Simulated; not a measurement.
# AlCu3: tests of the settings, part 2 of 2

The task, for AlCu3: test the k-point mesh shifted by half a step.

DFT PBE, scalar-relativistic, plane waves, PAW.

## Step 5: K-point mesh shifted by half a step set to 8×6×8

The input, input.yaml:

```yaml
crystal:
  lattice:
    - [4.1725144, 0.0, 0.0]
    - [0.0, 5.10701746, 0.0]
    - [0.0, 0.0, 4.51171531]
  atoms:
    - { symbol: Al, position: [0.0, 0.0, 0.66111] }
    - { symbol: Al, position: [0.5, 0.5, 0.33889] }
    - { symbol: Cu, position: [0.0, 0.5, 0.66267495] }
    - { symbol: Cu, position: [0.5, 0.0, 0.33732505] }
    - { symbol: Cu, position: [0.0, 0.25094031, 0.16006468] }
    - { symbol: Cu, position: [0.0, 0.74905969, 0.16006468] }
    - { symbol: Cu, position: [0.5, 0.24905969, 0.83993532] }
    - { symbol: Cu, position: [0.5, 0.75094031, 0.83993532] }
basis:
  ecutwfc: 420
kpoints:
  mp_grid: { grid: [8, 6, 8], shift: [0.5, 0.5, 0.5] }
hamiltonian:
  xc: pbe
scf:
  occupations: { method: gaussian, width: 0.1 }
output:
  forces: true
  stress: true
  eigenvalues: true
```

Started as:

```sh
$ dft run input.yaml --threads 2 --pin off --max-ram 5120MiB --backend cpu --events-out ev --progress --plain --runs-dir out
```

Standard output:

```text
Warning: RAYON_NUM_THREADS=2 ignored (pool sized by the plan → 2); use --threads N
Engine: dft, x86_64-unknown-linux-gnu
Pseudopotentials: kind: paw
Pseudopotential: Al, paw, valence charge 3, recommended cutoff 420 eV (normal), Al.paw
Pseudopotential: Cu, paw, valence charge 19, recommended cutoff 420 eV (normal), Cu.paw
Functional definition: PBE
  parameter kappa = 0.804
  parameter beta = 0.06672455060314922
  exchange = pbe_x(kappa = kappa, mu = beta*pi^2/3)
  correlation = pbe_c(beta = beta)
Crystal: 8 atoms, lattice volume = 96.141 Å³
Basis set: ecut = 420 eV, 1875 PW (Γ), exchange–correlation on 60×72×64 points (8 copies of the dense FFT grid, shifted against one another)
Bands: 72, of which v1, the nominal top of the filled ones, is band 60 counted from 1 (59 counted from 0)
Symmetry: 8 space group operations
Space group: Pmmn (ITA 59), of the structure as read, at distance tolerance 4.6e-5 Å
k-points: 48 of 384
Non-local potential: Al, projectors of the file, l = 0: 2, l = 1: 2, l = 2: 1
Non-local potential: Cu, projectors of the file, l = 0: 3, l = 1: 2, l = 2: 3, l = 3: 1
PAW form: soft (Blöchl's): semilocal exchange-correlation on the pseudo side does not see the compensation charge
PAW one-centre angular grid: Al, 110 points (default); XC on 64 Gauss nodes
PAW one-centre angular grid: Cu, 590 points (default); XC on 64 Gauss nodes
Initial density: superposition of atomic densities (neutral atoms: chi_scale 0, normalization atom), corrected by the library's trained network
Initial wavefunctions: pseudopotential atomic-orbital guess
Functional: x = pbe(κ = 0.804, μ = 0.2195149727645171), c = pbe(β = 0.06672455060314922)
SCF iter   1: F=—  HF=-40827.529565 eV  |F-HF|=—  |Δ(HF+E_count)|=         —  Δρ=2.23e-3  dr2=3.21e-3  ethr=1.77e-3  ⟨swp⟩=5.2  Hψ=12522  notcnv=0  defer=54
preconditioner: auto → Kerker (q_TF=auto, 2.831 Å⁻¹)  [metal: Δε(μ)=0.045 eV  Ē_g=8.872 eV  σ=0.100 eV  W_gap=0.25  n_scr=34 (ndim 8)  ℏωp=32.1 eV  f_vac=0.000  D(μ)=2.72/eV (n_scr^D=18)]
SCF iter   2: F=—  HF=-40827.529536 eV  |F-HF|=—  |Δ(HF+E_count)|=   2.88e-5  Δρ=1.03e-3  dr2=6.70e-4  ethr=2.68e-6  ⟨swp⟩=2.8  Hψ=6752  notcnv=0  defer=67
SCF iter   3: F=—  HF=-40827.529616 eV  |F-HF|=—  |Δ(HF+E_count)|=   8.03e-5  Δρ=6.37e-4  dr2=3.57e-4  ethr=5.59e-7  ⟨swp⟩=2.0  Hψ=4884  notcnv=0  defer=67
SCF iter   4: F=—  HF=-40827.529577 eV  |F-HF|=—  |Δ(HF+E_count)|=   3.95e-5  Δρ=1.34e-4  dr2=2.41e-5  ethr=2.97e-7  ⟨swp⟩=2.2  Hψ=4832  notcnv=0  defer=67
SCF iter   5: F=—  HF=-40827.529735 eV  |F-HF|=—  |Δ(HF+E_count)|=   1.58e-4  Δρ=5.94e-5  dr2=2.37e-6  ethr=2.01e-8  ⟨swp⟩=2.0  Hψ=4958  notcnv=0  defer=67
SCF iter   6: F=—  HF=-40827.529735 eV  |F-HF|=—  |Δ(HF+E_count)|=   9.27e-8  Δρ=3.88e-5  dr2=8.10e-7  ethr=1.97e-9  ⟨swp⟩=2.0  Hψ=5331  notcnv=0  defer=67
SCF iter   7: F=-40827.529735 eV  HF=-40827.529735 eV  |F-HF|=8.40e-8  |Δ(HF+E_count)|=   1.42e-7  Δρ=7.63e-6  dr2=4.75e-8  ethr=8.33e-11  ⟨swp⟩=7.1  Hψ=16792  notcnv=0
SCF 1 converged in 7 iterations: F = -40827.529735 eV  dr2 = 4.75e-8
SCF converged after 7 iterations
Free energy (F): -40827.529735 eV
Harris-Foulkes:  -40827.529735 eV  (|F-HF|=8.40e-8)
Internal energy: -40827.516078 eV  (E = F + TS)
E sigma→0 (E₀):  -40827.522906 eV
Entropy (-TS):   -0.013657 eV (-1.707 meV/atom)
Fermi energy:    15.451387 eV
--- Per-component energies (eV) ---
  E_band       = -2304.803204
  E_kinetic    = 1851.349172
  E_local      = -27850.356432  (includes V_loc(G=0)·N_el)
  E_nonlocal   = 2346.885269
  E_hartree    = 12402.656444
  E_xc         = -622.362296
  E_vxc        = -758.839837  (∫ρ·V_xc dr)
  E_paw        = -10901.538565  (= ΣΔE_a)
  E_vpaw       = -2699.156592  (= ΣTr[D̂ρ^β])
  E_aug_tail   = 0.001603  (compensation charges beyond the density's cutoff)
  E_ewald      = -18054.151273
  E_smearing   = -0.013657  (= −TS)
  E_closure    = -0.000000  (closes the sum)
  Σ components = -40827.529735   (vs F -40827.529735, Δ=0.00e0)
--- Forces (eV/Å), atoms counted from 1 ---
  atom   1  Al    -0.00000000     0.00000000     0.02360032
  atom   2  Al     0.00000000     0.00000000    -0.02360032
  atom   3  Cu     0.00000000     0.00000000     0.01974474
  atom   4  Cu    -0.00000000     0.00000000    -0.01974474
  atom   5  Cu    -0.00000000     0.00684429     0.05765749
  atom   6  Cu     0.00000000    -0.00684429     0.05765749
  atom   7  Cu     0.00000000    -0.00684429    -0.05765749
  atom   8  Cu    -0.00000000     0.00684429    -0.05765749
  max |Σ_I F_I| component: 6.94e-18 eV/Å
--- Stress (GPa, compression-positive) ---
        5.971052       0.000000       0.000000
        0.000000       5.519892      -0.000000
        0.000000      -0.000000       5.789858
  P = ⅓ Tr σ = 5.7603 GPa (57.603 kbar)
--- Band table (eV; the first three rows and the last of 48) ---
  k-point 0: bands = ["-97.7039", "-97.7032", "-97.6615", "-97.6578", "-97.6572", "-97.6528", "-55.1086", "-55.1074", "-55.0928", "-55.0827", "-55.0660", "-55.0544", "-55.0478", "-55.0422", "-55.0400", "-55.0350", "-55.0270", "-55.0249", "-55.0091", "-55.0085", "-55.0058", "-54.9937", "-54.9760", "-54.9745", "4.8891", "8.9185", "9.6259", "10.2091", "10.6207", "10.7210", "10.7631", "10.9244", "11.0181", "11.0429", "11.0982", "11.2642", "11.4551", "11.5155", "11.7894", "11.8542", "11.8946", "12.0560", "12.0949", "12.1515", "12.2461", "12.3572", "12.3914", "12.6032", "12.6715", "12.7298", "12.8181", "12.9543", "12.9625", "13.0030", "13.0589", "13.3056", "13.3885", "13.7250", "14.4927", "15.3546", "17.4530", "17.7268", "18.3762", "19.2995", "19.6029", "20.2093", "20.5298", "20.7989", "21.5866", "21.8245", "22.3968", "23.3212"]
  k-point 1: bands = ["-97.7038", "-97.7032", "-97.6617", "-97.6577", "-97.6572", "-97.6528", "-55.1100", "-55.1075", "-55.0921", "-55.0831", "-55.0645", "-55.0533", "-55.0478", "-55.0417", "-55.0399", "-55.0348", "-55.0261", "-55.0244", "-55.0092", "-55.0082", "-55.0073", "-54.9960", "-54.9760", "-54.9744", "5.1223", "8.8107", "9.4751", "9.9736", "10.5134", "10.6684", "10.8957", "10.9310", "11.0123", "11.0535", "11.2085", "11.2343", "11.4335", "11.5306", "11.8114", "11.8246", "11.9071", "12.0122", "12.0678", "12.1301", "12.1453", "12.3558", "12.3917", "12.5573", "12.6084", "12.6978", "12.7428", "12.9380", "12.9754", "13.0883", "13.1803", "13.2680", "13.2935", "13.8989", "14.4598", "16.3831", "16.7894", "17.5565", "17.7498", "19.0161", "19.3519", "20.5595", "20.6250", "21.0062", "21.6674", "22.0427", "23.0148", "23.8767"]
  k-point 2: bands = ["-97.7036", "-97.7032", "-97.6618", "-97.6578", "-97.6571", "-97.6528", "-55.1115", "-55.1080", "-55.0911", "-55.0837", "-55.0618", "-55.0528", "-55.0477", "-55.0410", "-55.0395", "-55.0333", "-55.0253", "-55.0235", "-55.0103", "-55.0092", "-55.0074", "-54.9996", "-54.9760", "-54.9744", "5.5789", "8.1020", "9.4496", "10.0880", "10.4749", "10.5983", "10.7829", "10.9584", "10.9797", "11.1616", "11.1877", "11.3117", "11.4227", "11.5872", "11.6792", "11.8452", "11.8793", "11.9306", "12.0449", "12.0888", "12.1900", "12.3845", "12.4679", "12.5254", "12.5713", "12.6670", "12.7163", "12.7956", "13.0024", "13.1201", "13.2306", "13.2402", "13.3160", "14.3489", "14.6458", "15.5837", "16.7435", "17.1761", "17.8638", "18.9040", "19.4925", "20.3533", "20.8123", "21.2572", "21.5697", "23.0070", "23.6921", "24.2027"]
  k-point 47: bands = ["-97.7032", "-97.7032", "-97.6586", "-97.6577", "-97.6573", "-97.6564", "-55.1143", "-55.1140", "-55.0816", "-55.0814", "-55.0519", "-55.0513", "-55.0435", "-55.0427", "-55.0397", "-55.0374", "-55.0214", "-55.0204", "-55.0117", "-55.0115", "-54.9981", "-54.9967", "-54.9898", "-54.9893", "8.3800", "8.7407", "9.3742", "9.4934", "9.5576", "9.9780", "10.3786", "10.5134", "11.2052", "11.2349", "11.3118", "11.3381", "11.4726", "11.4968", "11.7161", "11.7586", "11.8782", "11.9631", "12.0292", "12.0581", "12.1551", "12.1747", "12.4089", "12.4345", "12.4985", "12.5308", "12.9142", "12.9487", "12.9827", "12.9950", "13.1372", "13.1702", "13.2205", "13.2970", "13.5502", "13.7147", "13.7738", "14.1175", "20.8339", "21.5972", "22.0103", "22.8181", "23.1836", "23.5995", "24.0045", "24.1649", "24.4758", "25.0714"]
```

Run time: 18 s. Hardware: 2 threads of Intel Xeon at 2.50GHz (Skylake/Cascade Lake), shared host; peak memory 0.56 GiB.

Read-out: -5103.4404 eV/atom at zero smearing, pressure 5.76 GPa, largest force 0.058 eV/Å and no gap on the mesh.

## Step 6: Summary: the k-point mesh shifted by half a step

Energies are per atom, extrapolated to zero smearing, and count from the base run (8×8×8 mesh through Γ, Gaussian smearing of 0.1 eV). Pressure is positive in compression.

| shifted mesh | ΔE (meV/atom) | pressure (GPa) | largest change of a force component (eV/Å) | irreducible points | SCF cycles | CPU time |
| --- | --- | --- | --- | --- | --- | --- |
| 6×4×6 | 2.94 | 5.76 | 0.022 | 18 | 7 | 14 s |
| 6×6×6 | -0.48 | 5.85 | 0.017 | 27 | 7 | 19 s |
| 8×6×8 | -0.20 | 5.76 | 0.004 | 48 | 7 | 34 s |

CPU times come from a shared host, so they are rough.

## Step 7: Summary of results

What follows sums up all 2 parts.

| quantity | value |
| --- | --- |
| largest energy shift, k-point mesh shifted by half a step | 2.94 meV/atom at 6×4×6 |

In words: The densest shifted mesh lands 0.20 meV/atom from the base run.
